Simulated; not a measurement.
# Migration of C in ZrSi2

Aim: the barrier when interstitial C hops to an equivalent place in ZrSi2, in a supercell of 24 host sites. The ends are relaxed and joined by a climbing-image nudged elastic band.

Program: an electronic-structure code. Level of theory: DFT PBE, scalar-relativistic, plane waves, PAW. These are calculated values, not measurements.

2 further runs of the same task are left out: 2 set aside as unsound or not needed.

## (1) The structure to begin with

Symmetry: Cmcm, No. 63, orthorhombic system. Conventional cell: a = 3.705 Å, b = 14.788 Å, c = 3.679 Å, α = 90.00°, β = 90.00°, γ = 90.00°. Zr (site symmetry m2m) has 10 Si at 2.72 to 2.99 Å in its first shell of neighbours. Si (site symmetry m2m) has 2 Si at 2.42 Å and 6 Zr at 2.72 to 2.99 Å in its first shell of neighbours. Around Si (site symmetry m2m) lie 4 Si at 2.61 Å and 4 Zr at 2.82 to 2.83 Å.

Coordinates:

```
Zr Si
1.0
     1.85259   -7.39401    0.00000
     1.85259    7.39401    0.00000
     0.00000    0.00000    3.67907
Zr Si
2 4
Direct
  0.89467 0.10533 0.75000
  0.10533 0.89467 0.25000
  0.55310 0.44690 0.75000
  0.44690 0.55310 0.25000
  0.25031 0.74969 0.75000
  0.74969 0.25031 0.25000
```

It is the result of an earlier relaxation at this level (volume 16.80 Å³/atom; gap on the mesh: none (metal)).

## (2) The defect cell, relaxed

The supercell's rows are -2 -2 0; 0 -1 0; -1 -1 2 in vectors of the relaxed cell. Atom 25 is the C that will move.

File input.yaml:

```yaml
crystal:
  lattice:
    - [-7.4103613276, 0.0, 0.0]
    - [-1.8525903319, -7.394013126, 0.0]
    - [-3.7051806638, 0.0, 7.3581440199]
  atoms:
    - { symbol: Zr, position: [0.1151667311, 0.7893330755, 0.875] }
    - { symbol: Zr, position: [0.8651667311, 0.7893330755, 0.375] }
    - { symbol: Zr, position: [0.6151667311, 0.7893330755, 0.875] }
    - { symbol: Zr, position: [0.3651667311, 0.7893330755, 0.375] }
    - { symbol: Zr, position: [0.6348332689, 0.2106669245, 0.625] }
    - { symbol: Zr, position: [0.3848332689, 0.2106669245, 0.125] }
    - { symbol: Zr, position: [0.1348332689, 0.2106669245, 0.625] }
    - { symbol: Zr, position: [0.8848332689, 0.2106669245, 0.125] }
    - { symbol: Si, position: [0.2859500274, 0.1061998905, 0.875] }
    - { symbol: Si, position: [0.0359500274, 0.1061998905, 0.375] }
    - { symbol: Si, position: [0.7859500274, 0.1061998905, 0.875] }
    - { symbol: Si, position: [0.5359500274, 0.1061998905, 0.375] }
    - { symbol: Si, position: [0.4640499726, 0.8938001095, 0.625] }
    - { symbol: Si, position: [0.2140499726, 0.8938001095, 0.125] }
    - { symbol: Si, position: [0.9640499726, 0.8938001095, 0.625] }
    - { symbol: Si, position: [0.7140499726, 0.8938001095, 0.125] }
    - { symbol: Si, position: [0.4373438473, 0.5006246109, 0.875] }
    - { symbol: Si, position: [0.1873438473, 0.5006246109, 0.375] }
    - { symbol: Si, position: [0.9373438473, 0.5006246109, 0.875] }
    - { symbol: Si, position: [0.6873438473, 0.5006246109, 0.375] }
    - { symbol: Si, position: [0.3126561527, 0.4993753891, 0.625] }
    - { symbol: Si, position: [0.0626561527, 0.4993753891, 0.125] }
    - { symbol: Si, position: [0.8126561527, 0.4993753891, 0.625] }
    - { symbol: Si, position: [0.5626561527, 0.4993753891, 0.125] }
    - { symbol: C, position: [0.8116966546, 0.052099245, 0.3499896803] }
basis:
  ecutwfc: 420
  xc_grid: 2
kpoints:
  mp_grid: { grid: [4, 3, 4], shift: [0.0, 0.0, 0.0] }
hamiltonian:
  xc: pbe
scf:
  occupations: { method: gaussian, width: 0.1 }
output:
  forces: true
  stress: false
  eigenvalues: true
  write_density: true
  write_potential: true
  elf: true
  volumetric_format: npy
relax:
  adjacent_minimum: "off"
  f_tol: 0.02
  max_steps: 60
```

Command:

```
dft run input.yaml --threads 4 --pin off --max-ram 10240MiB --backend cpu --events-out ev --progress --plain --runs-dir out
```

What it wrote (excerpt; [...] marks lines left out):

```text
Warning: RAYON_NUM_THREADS=4 ignored (pool sized by the plan → 4); use --threads N
[...]
Pseudopotentials: kind: paw
Pseudopotential: Zr, paw, valence charge 12, recommended cutoff 420 eV (normal), Zr.paw
Pseudopotential: Si, paw, valence charge 4, recommended cutoff 420 eV (normal), Si.paw
Pseudopotential: C, paw, valence charge 4, recommended cutoff 420 eV (normal), C.paw
Functional definition: PBE
[...]
Crystal: 25 atoms, lattice volume = 403.170 Å³
Basis set: ecut = 420 eV, 7887 PW (Γ), exchange–correlation on 100×108×120 points (8 copies of the dense FFT grid, shifted against one another)
Bands: 107, of which v1, the nominal top of the filled ones, is band 82 counted from 1 (81 counted from 0)
[...]
relax step   1: F+E_penalty+E_count = -43906.29902877 eV  Δ(F+E_penalty+E_count) = +0.000e0 eV  max|allowed force component| = 4.397e0 eV/Å  Δτ_max = 0.0000 Å  (6 SCF iters, dr2 threshold 1.00e-5 eV, accepted)
[...]
relax step   5: F+E_penalty+E_count = -43907.44509620 eV  Δ(F+E_penalty+E_count) = -1.014e-2 eV  max|allowed force component| = 8.803e-2 eV/Å  Δτ_max = 0.0290 Å  (5 SCF iters, dr2 threshold 3.04e-6 eV, accepted)
[...]
relax step   6: F+E_penalty+E_count = -43907.44632050 eV  Δ(F+E_penalty+E_count) = -1.224e-3 eV  max|allowed force component| = 1.108e-2 eV/Å  Δτ_max = 0.0055 Å  (5 SCF iters, dr2 threshold 5.96e-7 eV, accepted)
[...]
SCF iter   1: F=—  HF=-43907.446319 eV  |F-HF|=—  |Δ(HF+E_count)|=         —  Δρ=4.56e-6  dr2=1.24e-7  ethr=7.53e-11  ⟨swp⟩=1.0  Hψ=6656  notcnv=0
[...]
```

## (3) More of the same log: C interstitial, charge +0, atoms relaxed

The log, continued:

```text
SCF iter   2: F=-43907.446321 eV  HF=-43907.446321 eV  |F-HF|=1.79e-8  |Δ(HF+E_count)|=   2.05e-6  Δρ=2.79e-6  dr2=4.48e-8  ethr=6.10e-11  ⟨swp⟩=6.0  Hψ=16361  notcnv=0
SCF 7 converged in 2 iterations: F = -43907.446321 eV  dr2 = 4.48e-8
relax step   7: F+E_penalty+E_count = -43907.44632054 eV  Δ(F+E_penalty+E_count) = -3.907e-8 eV  max|allowed force component| = 1.114e-2 eV/Å  Δτ_max = 0.0000 Å  (2 SCF iters, accepted)
SCF converged after 2 iterations
Free energy (F): -43907.446321 eV
Harris-Foulkes:  -43907.446321 eV  (|F-HF|=1.79e-8)
Internal energy: -43907.406074 eV  (E = F + TS)
E sigma→0 (E₀):  -43907.426197 eV
Entropy (-TS):   -0.040246 eV (-1.610 meV/atom)
Fermi energy:    12.785245 eV
--- Per-component energies (eV) ---
  E_band       = -454.094786
  E_kinetic    = 3447.744065
  E_local      = -6290.895611  (includes V_loc(G=0)·N_el)
  E_nonlocal   = 1073.189424
  E_hartree    = 2187.653724
  E_xc         = -2252.034842
  E_vxc        = -2372.793680  (∫ρ·V_xc dr)
  E_paw        = -31933.605987  (= ΣΔE_a)
  E_vpaw       = -686.644066  (= ΣTr[D̂ρ^β])
  E_aug_tail   = 0.000303  (compensation charges beyond the density's cutoff)
  E_ewald      = -10139.457150
  E_smearing   = -0.040246  (= −TS)
  E_closure    = 0.000000  (closes the sum)
  Σ components = -43907.446321   (vs F -43907.446321, Δ=0.00e0)
--- Forces (eV/Å), atoms counted from 1 ---
  atom   1  Zr    -0.00196289     0.00056772     0.00019539
  atom   2  Zr     0.00183054    -0.00356271    -0.00120173
  atom   3  Zr     0.00041222    -0.00088466    -0.00026525
  atom   4  Zr    -0.00018286    -0.00480194    -0.00070080
  atom   5  Zr    -0.00324743     0.00365977     0.01025783
  atom   6  Zr    -0.00160721    -0.00538928     0.00148976
  atom   7  Zr     0.00047382     0.00025403    -0.00259618
  atom   8  Zr    -0.00441762     0.00633026    -0.01114131
  atom   9  Si     0.00734851    -0.00681455     0.00753137
  atom  10  Si    -0.00421135     0.00052637    -0.00111342
  atom  11  Si     0.00077270    -0.00712087    -0.00406858
  atom  12  Si     0.00994810    -0.00057776    -0.00199252
  atom  13  Si    -0.00183178     0.00539003     0.00276355
  atom  14  Si     0.00029609     0.00404068    -0.00336080
  atom  15  Si     0.00398590     0.00298788     0.00436555
  atom  16  Si    -0.00026197     0.00524932     0.00322608
  atom  17  Si     0.00032935     0.00073304     0.00123842
  atom  18  Si    -0.00044454     0.00047934    -0.00050649
  atom  19  Si     0.00011243    -0.00131606    -0.00262996
  atom  20  Si    -0.00325164    -0.00358517     0.00049243
  atom  21  Si     0.00090306     0.00229536     0.00021089
  atom  22  Si     0.00076262    -0.00300750     0.00283201
  atom  23  Si    -0.00002014    -0.00220698    -0.00190845
  atom  24  Si     0.00087712     0.00123928     0.00014480
  atom  25  C     -0.00662528     0.00544197    -0.00325893
  max |Σ_I F_I| component: 7.24e-5 eV/Å
--- Band table (eV; the first three rows and the last of 26) ---
  k-point 0: bands = ["-35.9688", "-35.9583", "-35.9551", "-35.8959", "-35.8941", "-35.8486", "-35.8393", "-35.8109", "-14.2371", "-14.2066", "-14.1917", "-14.1776", "-14.1734", "-14.1676", "-14.1414", "-14.1315", "-14.1210", "-14.1072", "-14.0623", "-14.0614", "-14.0403", "-14.0253", "-14.0086", "-14.0034", "-13.9832", "-13.9814", "-13.9768", "-13.9650", "-13.9539", "-13.9527", "-13.9478", "-13.8913", "-0.4822", "1.2857", "2.2100", "2.5852", "2.8214", "3.4183", "3.7792", "4.2123", "4.2561", "4.3927", "4.3962", "4.5086", "4.6818", "5.3995", "5.6439", "6.3074", "7.5702", "7.5854", "7.9615", "8.2898", "8.4500", "8.6041", "8.8731", "8.9270", "8.9787", "9.0260", "9.1799", "9.2445", "9.6332", "9.6776", "9.7488", "9.7691", "9.9434", "10.0558", "10.2041", "10.2323", "10.3408", "10.3649", "10.4064", "10.5136", "10.6706", "10.7716", "10.8379", "10.9622", "10.9798", "11.8761", "11.8896", "12.4026", "12.6333", "12.7103", "13.0144", "13.0454", "13.4192", "13.5755", "13.8783", "13.9886", "14.1623", "14.2560", "14.2989", "14.4044", "14.4490", "14.4801", "14.7639", "14.8269", "14.9085", "14.9348", "15.1388", "15.1512", "15.4664", "15.4772", "15.5766", "15.6275", "15.8142", "15.8636", "15.9257"]
  k-point 1: bands = ["-35.9686", "-35.9580", "-35.9555", "-35.8963", "-35.8937", "-35.8485", "-35.8395", "-35.8109", "-14.2156", "-14.2139", "-14.1876", "-14.1794", "-14.1708", "-14.1657", "-14.1608", "-14.1303", "-14.1241", "-14.1150", "-14.0613", "-14.0579", "-14.0268", "-14.0224", "-14.0090", "-14.0069", "-14.0049", "-13.9791", "-13.9709", "-13.9629", "-13.9566", "-13.9515", "-13.9433", "-13.8922", "-0.4267", "1.3247", "2.0980", "2.3755", "2.9022", "3.1051", "3.7720", "3.9507", "3.9925", "4.4895", "4.9064", "5.0362", "5.2487", "5.3506", "5.8486", "6.7440", "6.7944", "7.5658", "7.7128", "7.8354", "8.0713", "8.2807", "8.2970", "8.4932", "8.9699", "9.1453", "9.3022", "9.3494", "9.3834", "9.5855", "9.8119", "10.1557", "10.2033", "10.3299", "10.3482", "10.4489", "10.4642", "10.5793", "10.6825", "10.7047", "10.7516", "10.8315", "10.9301", "10.9686", "11.3706", "11.8457", "12.0062", "12.0900", "12.6197", "12.7357", "13.0228", "13.2004", "13.3268", "13.5714", "13.6041", "13.7619", "13.7863", "14.1460", "14.2155", "14.5198", "14.5760", "14.7276", "14.7961", "14.8462", "14.9687", "15.0260", "15.2728", "15.3200", "15.3622", "15.4315", "15.4853", "15.5828", "15.6094", "15.7299", "15.8027"]
  k-point 2: bands = ["-35.9684", "-35.9575", "-35.9562", "-35.8966", "-35.8933", "-35.8484", "-35.8397", "-35.8108", "-14.2195", "-14.2096", "-14.1868", "-14.1774", "-14.1672", "-14.1605", "-14.1377", "-14.1341", "-14.1297", "-14.1286", "-14.0807", "-14.0519", "-14.0385", "-14.0172", "-14.0121", "-14.0003", "-13.9851", "-13.9789", "-13.9757", "-13.9646", "-13.9594", "-13.9590", "-13.9549", "-13.8802", "-0.3664", "1.3912", "2.0214", "2.0371", "2.9099", "3.4354", "3.5187", "3.8248", "3.8884", "4.1041", "5.5154", "5.5342", "5.5850", "5.8752", "6.6303", "6.6891", "6.8164", "6.9568", "7.0702", "7.0864", "7.2685", "7.7351", "8.2674", "8.6450", "8.7933", "9.1410", "9.3141", "9.3738", "9.4797", "10.0059", "10.0337", "10.2085", "10.3435", "10.3914", "10.3957", "10.3975", "10.4838", "10.5969", "10.6575", "10.8257", "10.8847", "10.9494", "11.3379", "11.3584", "11.6712", "11.8861", "12.1423", "12.2310", "12.4076", "12.7131", "12.7913", "12.9539", "13.2041", "13.2995", "13.3734", "13.5806", "13.8750", "13.9407", "14.3756", "14.3905", "14.6120", "14.7699", "14.8355", "15.0280", "15.1016", "15.1909", "15.2743", "15.4069", "15.4244", "15.5017", "15.5119", "15.6665", "15.7977", "15.8578", "15.8885"]
  k-point 25: bands = ["-35.9683", "-35.9577", "-35.9553", "-35.8965", "-35.8940", "-35.8442", "-35.8439", "-35.8110", "-14.2246", "-14.1698", "-14.1665", "-14.1632", "-14.1411", "-14.1315", "-14.1236", "-14.1212", "-14.1122", "-14.0863", "-14.0760", "-14.0723", "-14.0540", "-14.0452", "-14.0432", "-14.0385", "-14.0030", "-13.9966", "-13.9829", "-13.9805", "-13.9758", "-13.9615", "-13.9611", "-13.8864", "-0.2963", "1.6468", "1.9599", "2.0931", "2.6467", "3.0008", "3.0301", "4.0279", "4.3196", "4.3816", "4.4153", "5.8012", "5.9629", "6.5400", "6.6717", "6.6827", "6.8320", "7.2231", "7.4268", "7.5968", "8.1010", "8.1317", "8.1998", "8.4774", "8.8122", "8.8715", "9.0690", "9.2923", "9.4638", "9.6194", "9.7978", "9.8991", "9.9179", "10.0295", "10.0811", "10.1604", "10.2058", "10.4207", "10.5172", "10.5474", "10.6788", "10.7725", "10.8641", "11.2569", "11.3859", "11.4210", "11.7552", "12.1096", "12.2907", "12.5497", "12.8009", "13.1149", "13.1480", "13.2849", "13.3902", "14.0057", "14.2156", "14.4266", "14.6812", "14.6980", "14.8349", "14.9418", "15.0515", "15.0647", "15.1984", "15.2681", "15.4133", "15.4186", "15.4989", "15.6182", "15.7579", "15.7777", "16.0060", "16.1170", "16.2865"]
--- Relaxed structure (7 steps of the walk, 7 accepted, 0 SCFs on fresh bases) ---
  F+E_penalty+E_count = -43907.44632054 eV   max|allowed force component| = 1.114e-2 eV/Å
  atoms:
    - { symbol: Zr, position: [0.1142477020126837, 0.7897875210335001, 0.8764773587908997] }
    - { symbol: Zr, position: [0.8664272065119213, 0.7861195278618475, 0.37399727488516205] }
    - { symbol: Zr, position: [0.6167474399006339, 0.7897670174641156, 0.8715035703157433] }
    - { symbol: Zr, position: [0.3656520519246229, 0.7912043374604575, 0.37397386987209175] }
    - { symbol: Zr, position: [0.6234963435015073, 0.21433477269549425, 0.6440125051709481] }
    - { symbol: Zr, position: [0.38554944961619286, 0.20818987008681594, 0.12576425197869273] }
    - { symbol: Zr, position: [0.137303436808623, 0.2082607116013536, 0.6222726701115073] }
    - { symbol: Zr, position: [0.8934907670179117, 0.2143073392533666, 0.10401640870280253] }
    - { symbol: Si, position: [0.28881260020835287, 0.09698008551042026, 0.8739863132014276] }
    - { symbol: Si, position: [0.034577414024710346, 0.10648554915194114, 0.37403567155261824] }
    - { symbol: Si, position: [0.7887559313150658, 0.09698429332263844, 0.873963925543984] }
    - { symbol: Si, position: [0.5380351994696412, 0.10663568610200946, 0.37403023435372007] }
    - { symbol: Si, position: [0.46083127420337744, 0.884047601558298, 0.6273302793443416] }
    - { symbol: Si, position: [0.2236006558584746, 0.8835419678705836, 0.12066217493562917] }
    - { symbol: Si, position: [0.9703477926579605, 0.8834711566534804, 0.6273126942515019] }
    - { symbol: Si, position: [0.7142095623453316, 0.8840860025027004, 0.12059739795040278] }
    - { symbol: Si, position: [0.4342305416715647, 0.5037528605807117, 0.8796480825103516] }
    - { symbol: Si, position: [0.19050592328525312, 0.500809015295752, 0.3740111210640763] }
    - { symbol: Si, position: [0.939868148079907, 0.5037183734048226, 0.8683949354877274] }
    - { symbol: Si, position: [0.6834613418851396, 0.509711433644335, 0.37398420953723255] }
    - { symbol: Si, position: [0.31415262393425236, 0.4990994777793439, 0.6247508972021396] }
    - { symbol: Si, position: [0.06192599022405715, 0.49726985191053186, 0.12396672942717402] }
    - { symbol: Si, position: [0.8118837686848577, 0.49729334126790237, 0.6240126726823861] }
    - { symbol: Si, position: [0.5649040570403749, 0.49905888437729845, 0.12324067820989358] }
    - { symbol: C, position: [0.7886794324175828, 0.09718256661027913, 0.3740437532175439] }
```

Wall time 3.2 min (4 threads of Oxide Virtual Turin-like (Zen 5), shared host); peak memory 1.8 GiB.

Step by step:

| step | energy from step 1 (eV/cell) | largest force component (eV/Å) |
| --- | --- | --- |
| 1 | 0.0000 | 4.3968 |
| 2 | -0.7870 | 1.8843 |
| 3 | -1.0503 | 0.7169 |
| 4 | -1.1359 | 0.1989 |
| 5 | -1.1461 | 0.0880 |
| 6 | -1.1473 | 0.0111 |
| 7 | -1.1473 | 0.0111 |

Step 1 is the start. Step 7 solves the same geometry again.

The atom that moved most is C25, by 0.38 Å.

For the maps the cell is shifted so that the defect's site lies at its middle.

Density in a lattice plane of the grid's cell (edges 7.41 and 7.62 Å, at 0.493 of the third edge), which holds Zr and Si and C.

Ten even steps from ' ' (0.07 e/Å³) to '@' (4.03 e/Å³):
```
                                                
                                                
                                                
                                                
                                                
                                                
                                                
                  ............                  
                ....::--==--::..                
                ....::======--....              
                  ....::----::....              
                      ........                  
                        ....                    
--====::              ..::==--..              ..
##@@@@##--            ::##@@@@##::            ::
##@@##@@**..          ::%%@@##@@++..          ::
==%%@@@@++..          ..==@@@@@@++..          ..
..::====::              ..--====::              
                                                
                                                
```
Columns run along the first of these edges and rows up along the second, over one cell in 24 and 20 even steps from the bottom left corner. Atoms in the plane (fractional): Zr at (0.58, 0.20), Zr at (0.08, 0.20), Si at (0.75, 0.52), Si at (0.25, 0.52), Si at (0.90, 0.91), Si at (0.39, 0.92), C at (0.50, 0.51).

ELF in the same plane.

Values, 12 rows by 12 columns:
```
0.57 0.39 0.22 0.57 0.32 0.39 0.60 0.37 0.21 0.58 0.37 0.41
0.60 0.29 0.07 0.28 0.62 0.59 0.63 0.28 0.08 0.27 0.59 0.55
0.67 0.25 0.10 0.09 0.29 0.54 0.43 0.14 0.08 0.14 0.43 0.76
0.36 0.50 0.66 0.42 0.26 0.32 0.32 0.26 0.41 0.66 0.51 0.36
0.32 0.73 0.74 0.31 0.64 0.75 0.66 0.75 0.40 0.50 0.83 0.52
0.34 0.63 0.55 0.34 0.48 0.78 0.05 0.77 0.50 0.34 0.54 0.63
0.22 0.29 0.56 0.49 0.41 0.63 0.77 0.74 0.50 0.40 0.57 0.44
0.33 0.33 0.13 0.42 0.40 0.14 0.23 0.24 0.14 0.40 0.43 0.13
0.80 0.62 0.58 0.14 0.27 0.14 0.79 0.67 0.56 0.15 0.27 0.14
0.77 0.39 0.76 0.13 0.33 0.13 0.77 0.33 0.77 0.12 0.30 0.12
0.21 0.49 0.36 0.36 0.77 0.64 0.23 0.57 0.41 0.30 0.72 0.60
0.73 0.26 0.26 0.70 0.66 0.67 0.70 0.19 0.19 0.69 0.74 0.72
```
Columns run along the first of these edges and rows up along the second, over one cell in 12 and 12 even steps from the bottom left corner. Atoms in the plane (fractional): Zr at (0.58, 0.20), Zr at (0.08, 0.20), Si at (0.75, 0.52), Si at (0.25, 0.52), Si at (0.90, 0.91), Si at (0.39, 0.92), C at (0.50, 0.51).

Both are smooth fields of the valence electrons: close to the nuclei they are not physical.

The highest ELF values outside the cores: 0.85 beside Si, off the lines to its neighbours, 1.0 Å from Si; 0.83 on the Si–Zr line, 0.9 Å from Si; 0.83 on the C–Si line, 0.8 Å from C.

[end of part 1 of 3]
